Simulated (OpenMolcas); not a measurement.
# W³⁺ among point charges: CASSCF and CASPT2 levels and susceptibility, part 2 of 2

How does a field of 6 point charges split the states of W³⁺, and what χT follows?

OpenMolcas 26.06; ANO-RCC-VDZP, DKH2, active space 3 electrons in 5 orbitals (5d), orbitals: per spin and parity. Surroundings: 6 point charges of -1.7 e arranged as a tetragonal octahedron (D4h), 2.19 Å from the ion, with the axial distance 2.168 Å. The steps go on from the part before.

## (6) CASPT2: IPEA 0.25, imaginary shift 0.1 (closed shells correlated: 4f 5s 5p)

Input file a.inp:

```
>>> COPY JOB001 $Project.JobIph
&CASPT2
Multistate=10 1 2 3 4 5 6 7 8 9 10
NoMult
Frozen=14 9
IPEA=0.25
Imaginary=0.1
MaxIter=60
WThr=0.0 0.3 0.05
PrWF=0.5
NoMix
>>> COPY JOB002 $Project.JobIph
&CASPT2
Multistate=40 1 2 3 4 5 6 7 8 9 10 11 12 13 14 15 16 17 18 19 20 21 22
23 24 25 26 27 28 29 30 31 32 33 34 35 36 37 38 39 40
NoMult
Frozen=14 9
IPEA=0.25
Imaginary=0.1
MaxIter=60
WThr=0.0 0.3 0.05
PrWF=0.5
NoMix
```

What it wrote:

```text
Orbital specifications:
      -----------------------

      Symmetry species                           1   2
                                                ag  au
      Frozen orbitals                           14   9
      Inactive orbitals                          1  10
      Active orbitals                            5   0
      Secondary orbitals                        16  13
      Deleted orbitals                           0   0
      Number of basis functions                 36  32
Type of calculation                        SS-CASPT2
      Fock operator                              state-specific
      IPEA shift                                 0.25
      Real shift                                 0.00
      Imaginary shift                            0.10
      The input orbitals will be transformed to quasi-canonical
Reference energy:      -16133.1579659351
      E2 (Non-variational):      -0.7758612836
      Shift correction:          -0.0001270257
      E2 (Variational):          -0.7759883093
      Total energy:          -16133.9339542444
      Residual norm:              0.0000006919
      Reference weight:           0.92273
      Contributions to the CASPT2 correlation energy
      Active & Virtual Only:         -0.0092060422
      One Inactive Excited:          -0.1099738835
      Two Inactive Excited:          -0.6566813578
Reference energy:      -16133.1057108135
      E2 (Non-variational):      -0.7749281547
      Shift correction:          -0.0001204555
      E2 (Variational):          -0.7750486102
      Total energy:          -16133.8807594236
      Residual norm:              0.0000000620
      Reference weight:           0.92345
      Contributions to the CASPT2 correlation energy
      Active & Virtual Only:         -0.0084460453
      One Inactive Excited:          -0.1115716285
      Two Inactive Excited:          -0.6549104809
::    CASPT2 Root  1     Total energy: -16133.93395424
::    CASPT2 Root  2     Total energy: -16133.88075942
::    CASPT2 Root  3     Total energy: -16133.88015503
::    CASPT2 Root  4     Total energy: -16133.88015503
::    CASPT2 Root  5     Total energy: -16133.85532710
::    CASPT2 Root  6     Total energy: -16133.85532710
::    CASPT2 Root  7     Total energy: -16133.85255776
::    CASPT2 Root  8     Total energy: -16133.81056770
::    CASPT2 Root  9     Total energy: -16133.81018268
::    CASPT2 Root 10     Total energy: -16133.81018267
Orbital specifications:
      -----------------------

      Symmetry species                           1   2
                                                ag  au
      Frozen orbitals                           14   9
      Inactive orbitals                          1  10
      Active orbitals                            5   0
      Secondary orbitals                        16  13
      Deleted orbitals                           0   0
      Number of basis functions                 36  32
Type of calculation                        SS-CASPT2
      Fock operator                              state-specific
      IPEA shift                                 0.25
      Real shift                                 0.00
      Imaginary shift                            0.10
      The input orbitals will be transformed to quasi-canonical
Reference energy:      -16133.0970398721
      E2 (Non-variational):      -0.7802486109
      Shift correction:          -0.0002784200
      E2 (Variational):          -0.7805270310
      Total energy:          -16133.8775669030
      Residual norm:              0.0000007608
      Reference weight:           0.91790
      Contributions to the CASPT2 correlation energy
      Active & Virtual Only:         -0.0136069529
      One Inactive Excited:          -0.1084934040
      Two Inactive Excited:          -0.6581482541
Reference energy:      -16133.0967499715
      E2 (Non-variational):      -0.7811143105
      Shift correction:          -0.0005581884
      E2 (Variational):          -0.7816724989
      Total energy:          -16133.8784224704
      Residual norm:              0.0000000897
      Reference weight:           0.91526
      Contributions to the CASPT2 correlation energy
      Active & Virtual Only:         -0.0140783634
      One Inactive Excited:          -0.1090559433
      Two Inactive Excited:          -0.6579800037
::    CASPT2 Root  1     Total energy: -16133.87756690
::    CASPT2 Root  2     Total energy: -16133.87842247
::    CASPT2 Root  3     Total energy: -16133.87582025
::    CASPT2 Root  4     Total energy: -16133.87582025
::    CASPT2 Root  5     Total energy: -16133.87465879
::    CASPT2 Root  6     Total energy: -16133.85419347
::    CASPT2 Root  7     Total energy: -16133.85421009
::    CASPT2 Root  8     Total energy: -16133.85454050
::    CASPT2 Root  9     Total energy: -16133.83175727
::    CASPT2 Root 10     Total energy: -16133.82713490
::    CASPT2 Root 11     Total energy: -16133.82713480
::    CASPT2 Root 12     Total energy: -16133.81979701
::    CASPT2 Root 13     Total energy: -16133.82083064
::    CASPT2 Root 14     Total energy: -16133.81910770
::    CASPT2 Root 15     Total energy: -16133.81910760
::    CASPT2 Root 16     Total energy: -16133.81774726
::    CASPT2 Root 17     Total energy: -16133.81678848
::    CASPT2 Root 18     Total energy: -16133.80716381
::    CASPT2 Root 19     Total energy: -16133.80916585
::    CASPT2 Root 20     Total energy: -16133.80916551
::    CASPT2 Root 21     Total energy: -16133.78672043
::    CASPT2 Root 22     Total energy: -16133.78672053
::    CASPT2 Root 23     Total energy: -16133.78717379
::    CASPT2 Root 24     Total energy: -16133.77977930
::    CASPT2 Root 25     Total energy: -16133.77176187
::    CASPT2 Root 26     Total energy: -16133.77176183
::    CASPT2 Root 27     Total energy: -16133.75902723
::    CASPT2 Root 28     Total energy: -16133.77917975
::    CASPT2 Root 29     Total energy: -16133.76051282
::    CASPT2 Root 30     Total energy: -16133.76051361
```

This run took 9.2 s in all on 1 thread, shared host.

SS-CASPT2: lowest energy less the reference's lowest, -0.7760 hartree; reference weights 0.861 to 0.923.

Spin-free states, with their symmetry labels:

| state | degeneracy | E (cm-1) | free-ion L (%) |
| --- | --- | --- | --- |
| 4B1 | 1 | 0 | F (100) |
| 4B2 | 1 | 11675 | F (100) |
| 4E | 2 | 11808 | F (100) |
| 2A1 | 1 | 12188 | G (63) |
| 2B1 | 1 | 12376 | G (53) |
| 2E | 2 | 12759 | H (41) |
| 2A2 | 1 | 13014 | G (43) |
| 4E | 2 | 17257 | F (67) |
| doublet | 3 | 17479 | D (46) |
| 4A2 | 1 | 17864 | F (72) |
| 2A1 | 1 | 22430 | G (95) |
| 2E | 2 | 23444 | G (59) |
| 2A2 | 1 | 24828 | H (67) |
| 2B2 | 1 | 25055 | H (54) |
| 2E | 2 | 25206 | H (53) |
| 2B1 | 1 | 25504 | H (51) |
| 2A2 | 1 | 25715 | P (38) |
| 4A2 | 1 | 27080 | P (72) |
| 4E | 2 | 27165 | P (67) |
| 2E | 2 | 27388 | P (41) |
| 2A1 | 1 | 27827 | D (50) |
| 2B2 | 1 | 32215 | F (62) |
| 2E | 2 | 32314 | F (45) |
| 2B1 | 1 | 33837 | F (98) |

With spin-orbit coupling:

```csv
E (cm-1),Degeneracy,Label,2S+1,g
0,2,E3/2,4,0.87 2.54 2.54
22,2,E1/2,4,0.25 0.25 3.65
8920,2,E3/2,4,1.79 2.58 2.58
9000,2,E1/2,4,2.08 2.08 2.43
11760,2,E3/2,4,0.60 0.60 1.37
11810,2,,2,1.43 2.34 2.34
11910,2,E3/2,4,0.12 0.39 0.39
12320,2,E1/2,2,1.27 1.27 1.97
13080,2,E1/2,4,1.27 1.27 4.24
13340,2,E3/2,4,0.30 3.23 3.23
15040,2,E1/2,2,1.73 1.73 2.12
15390,2,E3/2,4,1.94 2.10 2.10
15970,2,E1/2,4,0.90 1.01 1.01
16470,2,E3/2,4,0.46 0.46 0.82
18860,2,E1/2,2,0.60 1.26 1.26
18870,2,E3/2,4,0.23 0.24 1.82
19550,2,E1/2,4,3.08 3.41 3.41
21480,2,E1/2,4,0.68 2.57 2.57
21850,2,E3/2,4,1.03 1.03 2.85
22610,2,E3/2,2,1.33 1.68 1.68
22790,2,E1/2,4,1.50 1.78 1.78
22790,2,E3/2,2,0.10 0.40 0.40
24130,2,E1/2,2,0.76 0.76 2.40
24400,2,E3/2,2,1.28 1.28 1.75
```

Powder χT (cm³ K/mol): 0.46 at 2 K, 0.50 at 5 K, 0.57 at 10 K, 0.63 at 20 K, 0.67 at 50 K, 0.68 at 100 K, 0.69 at 150 K, 0.70 at 200 K, 0.71 at 250 K, 0.71 at 300 K.

## (7) The methods side by side

A. CASSCF
B. SS-CASPT2, IPEA 0.25, imaginary shift 0.1 (closed shells correlated: 4f 5s 5p)

| method | ground state | first state of that spin (cm-1) | first gap with spin-orbit (cm-1) | χT at 300 K |
| --- | --- | --- | --- | --- |
| A | 4B1 | 4B2 11470 | 15.7 | 0.73 |
| B | 4B1 | 4B2 11670 | 22.4 | 0.71 |

## (8) Outcome

This closing draws on all 2 parts.

| quantity | value |
| --- | --- |
| method | SS-CASPT2, IPEA 0.25, imaginary shift 0.1 (closed shells correlated: 4f 5s 5p) |
| spin-free ground state | 4B1, 1-fold in its orbital part |
| first state of the same spin within the active space | 4B2 at 11700 cm⁻¹ |
| lowest level | 2-fold E3/2, g = 0.87, 2.54, 2.54 |
| next level | 22.4 cm⁻¹ |
| χT at 300 K | 0.71 cm³ K/mol |
| effective moment at 300 K | 2.39 μB |

Cost by method:

| method | time of its own steps | time with the reference |
| --- | --- | --- |
| A. CASSCF | 13 s | 13 s |
| B. SS-CASPT2, IPEA 0.25, imaginary shift 0.1, +4f 5s 5p | 9.2 s | 22 s |

Times are of one thread on a shared host.

What this shows: The spin-free ground state (4B1) comes to 100 % from free-ion F terms and keeps the highest spin of the shell. χT at 300 K is 0.71, against 1.88 cm³ K/mol for the spin alone, so spin-orbit coupling lowers it. The field of point charges can differ much from that of real complexes. Point charges carry no covalency, so the field is a model and not that of real ligands.
